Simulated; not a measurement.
# InSb3 (Pm-3m): notebook

Runs on InSb3. Level: LDA. Tasks: single point, equation of state.

Everything below comes from runs of the program. Logs are shortened: lines on timing, memory, paths and dates and some standing lists are left out, and cuts for length are marked.

**1. The structure**

It takes space group Pm-3m (No. 221, cubic). Conventional cell: a = 4.806 Å, b = 4.806 Å, c = 4.806 Å, α = 90.00°, β = 90.00°, γ = 90.00°. Sb (site symmetry 4/mmm) has 8 Sb at 3.40 Å and 4 In at 3.40 Å as nearest neighbours. In (site symmetry m-3m) is surrounded by 12 Sb at 3.40 Å.

The cell comes from a database or a generator and needn't be the stable form of this composition.

**2. Single point, LDA, 26.09 Å³/atom (volume scaled by 0.94)**

Input file input.yaml:

```yaml
crystal:
  lattice:
    - [4.7082503466, 0.0, 0.0]
    - [0.0, 4.7082503466, 0.0]
    - [0.0, 0.0, 4.7082503466]
  atoms:
    - { symbol: Sb, position: [0.5, 0.5, 0.0] }
    - { symbol: Sb, position: [0.0, 0.5, 0.5] }
    - { symbol: Sb, position: [0.5, 0.0, 0.5] }
    - { symbol: In, position: [0.0, 0.0, 0.0] }
kpoints:
  mp_grid: { grid: [6, 6, 6] }
scf:
  occupations: { method: fermi_dirac, width: 0.05 }
hamiltonian:
  xc: lda
  pseudopotentials: { kind: all_electron, lapw: { basis_error: 0.002 } }
output:
  forces: true
  stress: true
  eigenvalues: true
```

Potentials or basis: all-electron LAPW, scalar-relativistic.

Command:

```sh
dft run input.yaml --threads 2 --pin off --max-ram 8192MiB --backend cpu --events-out ev --progress --plain --runs-dir out
```

Output:

```text
Warning: RAYON_NUM_THREADS=2 ignored (pool sized by the plan → 2); use --threads N
LAPW: plane waves up to 6.289 Å⁻¹, error target 2.0e-3 eV per atom; small_component_spin mean_spin; In in spheres of 1.684 Å, 21 of its electrons in bands, Dirac shells []; Sb in spheres of 1.646 Å, 23 of its electrons in bands, Dirac shells [] (how accurate: hamiltonian.pseudopotentials.lapw.basis_error, Limitations)
Engine: dft, aarch64-unknown-linux-gnu
Pseudopotentials: kind: all_electron
Pseudopotential: Sb, LAPW, valence charge 23, lapw/all_electron/scalar/gaussian/Sb, Koelling and Harmon's equation, gaussian nucleus
Pseudopotential: In, LAPW, valence charge 21, lapw/all_electron/scalar/gaussian/In, Koelling and Harmon's equation, gaussian nucleus
Functional definition: SPW92
  exchange = slater_x
  correlation = pw_c
Crystal: 4 atoms, lattice volume = 104.371 Å³
Basis set: ecut = 150.70684124042933 eV, 461 PW (Γ), exchange–correlation at level 2
Bands: 54, of which v1, the nominal top of the filled ones, is band 45 counted from 1 (44 counted from 0)
Symmetry: 48 space group operations
Space group: Pm-3m (ITA 221), of the structure as read, at distance tolerance 4.7e-5 Å
k-points: 20 of 216
Non-local potential: Sb, projectors of the file, none
Non-local potential: In, projectors of the file, none
Initial density: superposition of atomic densities (chi_scale 0.1, normalization cell, long waves kept (reshape's long-wave potential 0.00 eV rms))
Initial wavefunctions: plane waves of lowest kinetic energy (no species holds an atomic orbital)
Functional: x = slater, c = lda
iter 1 solved again at ethr=2.39e-5 eV; its pass at ethr=1.00e-1 eV (dr2=2.15e-2 eV) is discarded
SCF iter   1: F=—  HF=-688563.905788 eV  |F-HF|=—  |Δ(HF+E_count)|=         —  Δρ=4.69e-3  dr2=2.18e-2  ethr=2.39e-5  ⟨swp⟩=3.5  Hψ=7505  notcnv=0
preconditioner: auto → Kerker (q_TF=auto, 2.662 Å⁻¹)  [metal: Δε(μ)=0.050 eV  Ē_g=12.156 eV  σ=0.050 eV  W_gap=0.24  n_scr=26 (ndim 8)  ℏωp=19.2 eV  f_vac=0.000  D(μ)=2.58/eV (n_scr^D=18)]
SCF iter   2: F=—  HF=-688563.853445 eV  |F-HF|=—  |Δ(HF+E_count)|=   5.23e-2  Δρ=2.86e-3  dr2=9.28e-3  ethr=2.39e-5  ⟨swp⟩=2.0  Hψ=3255  notcnv=0
SCF iter   3: F=—  HF=-688563.848028 eV  |F-HF|=—  |Δ(HF+E_count)|=   5.42e-3  Δρ=1.74e-3  dr2=4.31e-3  ethr=1.03e-5  ⟨swp⟩=2.0  Hψ=3253  notcnv=0
SCF iter   4: F=—  HF=-688563.846937 eV  |F-HF|=—  |Δ(HF+E_count)|=   1.09e-3  Δρ=8.78e-4  dr2=1.20e-3  ethr=4.79e-6  ⟨swp⟩=2.0  Hψ=3253  notcnv=0
SCF iter   5: F=—  HF=-688563.846977 eV  |F-HF|=—  |Δ(HF+E_count)|=   3.97e-5  Δρ=3.31e-4  dr2=2.43e-4  ethr=1.33e-6  ⟨swp⟩=2.0  Hψ=3253  notcnv=0
iter 6 solved again at ethr=1.86e-8 eV; its pass at ethr=2.70e-7 eV (dr2=1.68e-5 eV) is discarded
SCF iter   6: F=—  HF=-688563.846838 eV  |F-HF|=—  |Δ(HF+E_count)|=   1.39e-4  Δρ=9.93e-5  dr2=1.68e-5  ethr=1.86e-8  ⟨swp⟩=2.0  Hψ=5466  notcnv=0
SCF iter   7: F=—  HF=-688563.846839 eV  |F-HF|=—  |Δ(HF+E_count)|=   1.27e-6  Δρ=4.56e-5  dr2=5.47e-6  ethr=1.86e-8  ⟨swp⟩=2.0  Hψ=3253  notcnv=0
SCF iter   8: F=—  HF=-688563.846839 eV  |F-HF|=—  |Δ(HF+E_count)|=   6.64e-7  Δρ=1.37e-5  dr2=4.71e-7  ethr=6.08e-9  ⟨swp⟩=2.0  Hψ=3253  notcnv=0
SCF iter   9: F=-688563.846839 eV  HF=-688563.846839 eV  |F-HF|=2.83e-8  |Δ(HF+E_count)|=   4.87e-8  Δρ=4.29e-6  dr2=3.36e-8  ethr=5.24e-10  ⟨swp⟩=2.0  Hψ=3253  notcnv=0
SCF 1 converged in 9 iterations: F = -688563.846839 eV  dr2 = 3.36e-8
SCF converged after 9 iterations
Free energy (F): -688563.846839 eV
Harris-Foulkes:  -688563.846839 eV  (|F-HF|=2.83e-8)
Internal energy: -688563.825719 eV  (E = F + TS)
E sigma→0 (E₀):  -688563.836279 eV
Entropy (-TS):   -0.021120 eV (-5.280 meV/atom)
Fermi energy:    14.502569 eV
--- Per-component energies (eV) ---
  E_band       = -3087.976554
  E_kinetic    = 724791.370356
  E_xc         = -17690.885588
  E_electrostatic = -1395664.310486  (all electrons and nuclei)
  E_smearing   = -0.021120  (= −TS)
  E_closure    = 0.000000  (closes the sum)
  E_atoms      = -688546.880921  (free atoms, spherical and without spin; not in F)
  Σ components = -688563.846839   (vs F -688563.846839, Δ=0.00e0)
  Basis errors (estimates in eV, not in F): energy 4.3e-4 per atom: plane waves 4.2e-4 (2.2e-4 summed), levels above the bands 1.2e-49, relativity 2.3e-9, radial functions 7.4e-6, core shells 3.2e-10; eigenvalues (radial functions only) 1.0e-5; not estimated: angular momenta, meshes, grids; target (lapw.basis_error) 2.0e-3; muffin-tin radii In 1.684 Å, Sb 1.646 Å
--- Forces (eV/Å), atoms counted from 1 ---
  atom   1  Sb     0.00000000     0.00000000     0.00000000
  atom   2  Sb     0.00000000     0.00000000    -0.00000000
  atom   3  Sb     0.00000000    -0.00000000     0.00000000
  atom   4  In    -0.00000000    -0.00000000    -0.00000000
  max |Σ_I F_I| component: 8.87e-31 eV/Å
--- Stress (GPa, compression-positive) ---
       -0.624025       0.000000       0.000000
        0.000000      -0.624025       0.000000
        0.000000       0.000000      -0.624025
  P = ⅓ Tr σ = -0.6240 GPa (-6.240 kbar)
--- Band table (eV; the first three rows and the last of 20) ---
  k-point 0: bands = ["-129.4254", "-129.4253", "-129.4253", "-100.5793", "-82.5559", "-82.5559", "-82.5559", "-82.5477", "-82.5477", "-82.5477", "-82.5476", "-82.5476", "-82.5476", "-59.1755", "-59.1755", "-59.1755", "-14.6563", "-14.6563", "-14.6563", "-14.6420", "-14.6076", "-14.6076", "-14.5841", "-14.5841", "-14.5841", "-14.5709", "-14.5709", "-14.5395", "-14.5291", "-14.5291", "-14.5291", "0.0251", "0.0251", "0.0479", "0.0479", "0.0479", "1.8573", "6.9875", "6.9875", "9.9591", "9.9591", "9.9591", "10.8178", "14.9626", "14.9626", "14.9626", "16.2758", "16.2758", "16.2758", "19.4351", "19.4351", "19.7065", "19.9143", "19.9143"]
  k-point 1: bands = ["-129.4254", "-129.4253", "-129.4253", "-100.5793", "-82.5559", "-82.5559", "-82.5559", "-82.5477", "-82.5477", "-82.5477", "-82.5476", "-82.5476", "-82.5476", "-59.1755", "-59.1755", "-59.1755", "-14.6554", "-14.6482", "-14.6482", "-14.6376", "-14.6073", "-14.6035", "-14.5850", "-14.5842", "-14.5842", "-14.5748", "-14.5708", "-14.5434", "-14.5376", "-14.5376", "-14.5291", "0.0270", "0.0300", "0.0436", "0.0436", "0.0479", "2.0364", "6.2046", "7.0258", "9.8451", "10.1688", "10.1688", "12.0930", "14.4246", "14.4925", "14.4925", "15.4261", "16.0634", "16.0634", "19.6928", "20.0514", "20.4637", "20.5268", "20.6461"]
  k-point 2: bands = ["-129.4254", "-129.4254", "-129.4253", "-100.5793", "-82.5559", "-82.5559", "-82.5559", "-82.5477", "-82.5477", "-82.5477", "-82.5477", "-82.5477", "-82.5476", "-59.1755", "-59.1755", "-59.1755", "-14.6535", "-14.6265", "-14.6261", "-14.6261", "-14.6065", "-14.5930", "-14.5868", "-14.5849", "-14.5847", "-14.5847", "-14.5706", "-14.5600", "-14.5600", "-14.5533", "-14.5291", "0.0306", "0.0351", "0.0351", "0.0395", "0.0480", "2.5562", "4.8713", "7.1071", "10.0131", "10.7725", "10.7725", "13.2196", "13.2196", "13.6410", "13.8067", "14.8065", "16.4045", "16.4045", "18.9917", "19.3803", "19.3803", "20.4443", "20.5432"]
  k-point 19: bands = ["-129.4254", "-129.4254", "-129.4254", "-100.5793", "-82.5568", "-82.5554", "-82.5554", "-82.5482", "-82.5482", "-82.5482", "-82.5472", "-82.5472", "-82.5472", "-59.1755", "-59.1755", "-59.1755", "-14.6245", "-14.6245", "-14.6245", "-14.6220", "-14.6220", "-14.6220", "-14.6161", "-14.5746", "-14.5746", "-14.5742", "-14.5742", "-14.5742", "-14.5382", "-14.5382", "-14.5382", "0.0014", "0.0014", "0.0014", "0.0684", "0.0684", "5.3462", "5.3462", "5.3462", "8.5601", "9.2161", "9.2161", "9.2161", "9.4934", "18.2440", "18.2440", "18.3168", "18.3168", "18.3168", "21.1222", "21.1222", "21.1222", "23.5121", "23.5121"]
```

It took 7.2 s on 2 threads of Arm Neoverse V2, shared host; peak memory 0.36 GiB.

Results:

```yaml
Free_energy: -688563.8468 eV
Pressure: -0.6 GPa
Band_gap_on_the_k_mesh: none (metal or under the smearing width)
```

**3. Single point, LDA, 26.65 Å³/atom (volume scaled by 0.96)**

Changes to input.yaml since step 2:

```diff
@@ -2,5 +2,5 @@
   lattice:
-    - [4.7082503466, 0.0, 0.0]
-    - [0.0, 4.7082503466, 0.0]
-    - [0.0, 0.0, 4.7082503466]
+    - [4.7414081316, 0.0, 0.0]
+    - [0.0, 4.7414081316, 0.0]
+    - [0.0, 0.0, 4.7414081316]
   atoms:
```

Potentials or basis: all-electron LAPW, scalar-relativistic.

Command:

```sh
dft run input.yaml --threads 2 --pin off --max-ram 8192MiB --backend cpu --events-out ev --progress --plain --runs-dir out
```

Run time: 7.4 s. Hardware: 2 threads of Arm Neoverse V2, shared host; peak memory 0.36 GiB.

The run converged. Its results:

```yaml
Free_energy: -688563.8296 eV
Pressure: -1.8 GPa
Band_gap_on_the_k_mesh: none (metal or under the smearing width)
```

**4. Single point, LDA, 27.20 Å³/atom (volume scaled by 0.98)**

Changes to input.yaml since step 3:

```diff
@@ -2,5 +2,5 @@
   lattice:
-    - [4.7414081316, 0.0, 0.0]
-    - [0.0, 4.7414081316, 0.0]
-    - [0.0, 0.0, 4.7414081316]
+    - [4.7741085314, 0.0, 0.0]
+    - [0.0, 4.7741085314, 0.0]
+    - [0.0, 0.0, 4.7741085314]
   atoms:
```

Command:

```sh
dft run input.yaml --threads 2 --pin off --max-ram 8192MiB --backend cpu --events-out ev --progress --plain --runs-dir out
```

It took 6.9 s on 2 threads of Arm Neoverse V2, shared host; peak memory 0.35 GiB.

The run converged. Its results:

```yaml
Free_energy: -688563.7967 eV
Pressure: -2.9 GPa
Band_gap_on_the_k_mesh: none (metal or under the smearing width)
```

**5. Single point, LDA, 27.76 Å³/atom**

Changes to input.yaml since step 4:

```diff
@@ -2,5 +2,5 @@
   lattice:
-    - [4.7741085314, 0.0, 0.0]
-    - [0.0, 4.7741085314, 0.0]
-    - [0.0, 0.0, 4.7741085314]
+    - [4.806367, 0.0, 0.0]
+    - [0.0, 4.806367, 0.0]
+    - [0.0, 0.0, 4.806367]
   atoms:
```

Command:

```sh
dft run input.yaml --threads 2 --pin off --max-ram 8192MiB --backend cpu --events-out ev --progress --plain --runs-dir out
```

Wall time 7.2 s (2 threads of Arm Neoverse V2, shared host); peak memory 0.35 GiB.

Results (log left out):

| Quantity | Value |
| --- | --- |
| Free energy | -688563.7500 eV |
| Pressure | -3.8 GPa |
| Band gap on the k mesh | none (metal or under the smearing width) |

**6. Single point, LDA, 28.31 Å³/atom (volume scaled by 1.02)**

Changes to input.yaml since step 5:

```diff
@@ -2,5 +2,5 @@
   lattice:
-    - [4.806367, 0.0, 0.0]
-    - [0.0, 4.806367, 0.0]
-    - [0.0, 0.0, 4.806367]
+    - [4.8381981727, 0.0, 0.0]
+    - [0.0, 4.8381981727, 0.0]
+    - [0.0, 0.0, 4.8381981727]
   atoms:
```

Potentials or basis: all-electron LAPW, scalar-relativistic.

Command:

```sh
dft run input.yaml --threads 2 --pin off --max-ram 8192MiB --backend cpu --events-out ev --progress --plain --runs-dir out
```

Run time: 7.1 s. Hardware: 2 threads of Arm Neoverse V2, shared host; peak memory 0.35 GiB.

Results (log left out):

```yaml
Free_energy: -688563.6913 eV
Pressure: -4.6 GPa
Band_gap_on_the_k_mesh: none (metal or under the smearing width)
```

**7. Single point, LDA, 28.87 Å³/atom (volume scaled by 1.04)**

Changes to input.yaml since step 6:

```diff
@@ -2,5 +2,5 @@
   lattice:
-    - [4.8381981727, 0.0, 0.0]
-    - [0.0, 4.8381981727, 0.0]
-    - [0.0, 0.0, 4.8381981727]
+    - [4.8696159243, 0.0, 0.0]
+    - [0.0, 4.8696159243, 0.0]
+    - [0.0, 0.0, 4.8696159243]
   atoms:
```

Command:

```sh
dft run input.yaml --threads 2 --pin off --max-ram 8192MiB --backend cpu --events-out ev --progress --plain --runs-dir out
```

Run time: 7.3 s. Hardware: 2 threads of Arm Neoverse V2, shared host; peak memory 0.35 GiB.

It converged, with:

```
Free energy            : -688563.6223 eV
Pressure               : -5.3 GPa
Band gap on the k mesh : none (metal or under the smearing width)
```

**8. Single point, LDA, 29.42 Å³/atom (volume scaled by 1.06)**

Changes to input.yaml since step 7:

```diff
@@ -2,5 +2,5 @@
   lattice:
-    - [4.8696159243, 0.0, 0.0]
-    - [0.0, 4.8696159243, 0.0]
-    - [0.0, 0.0, 4.8696159243]
+    - [4.9006334225, 0.0, 0.0]
+    - [0.0, 4.9006334225, 0.0]
+    - [0.0, 0.0, 4.9006334225]
   atoms:
```

Command:

```sh
dft run input.yaml --threads 2 --pin off --max-ram 8192MiB --backend cpu --events-out ev --progress --plain --runs-dir out
```

Wall time 7.2 s (2 threads of Arm Neoverse V2, shared host); peak memory 0.35 GiB.

The run converged. Its results:

| Item | Value |
| --- | --- |
| Free energy | -688563.5442 eV |
| Pressure | -5.9 GPa |
| Band gap on the k mesh | none (metal or under the smearing width) |

**9. Equation of state, LDA**

Potentials or basis: all-electron LAPW, scalar-relativistic.

No new run: the results of the series are fitted here.

Results:

* Equilibrium volume: 25.84 Å³/atom (rough: see the caveat)
* Bulk modulus: 64 GPa (rough)

Energy against volume, from the lowest point:
```
volume (Å³/atom)  energy (meV/atom)
          26.093               0.00
          26.648               4.30
          27.203              12.54
          27.758              24.21
          28.313              38.88
          28.868              56.14
          29.424              75.66
```

Caveat: the minimum lies near or beyond the end of the volumes run. Spin-orbit coupling is left out, which matters for the levels of Sb.
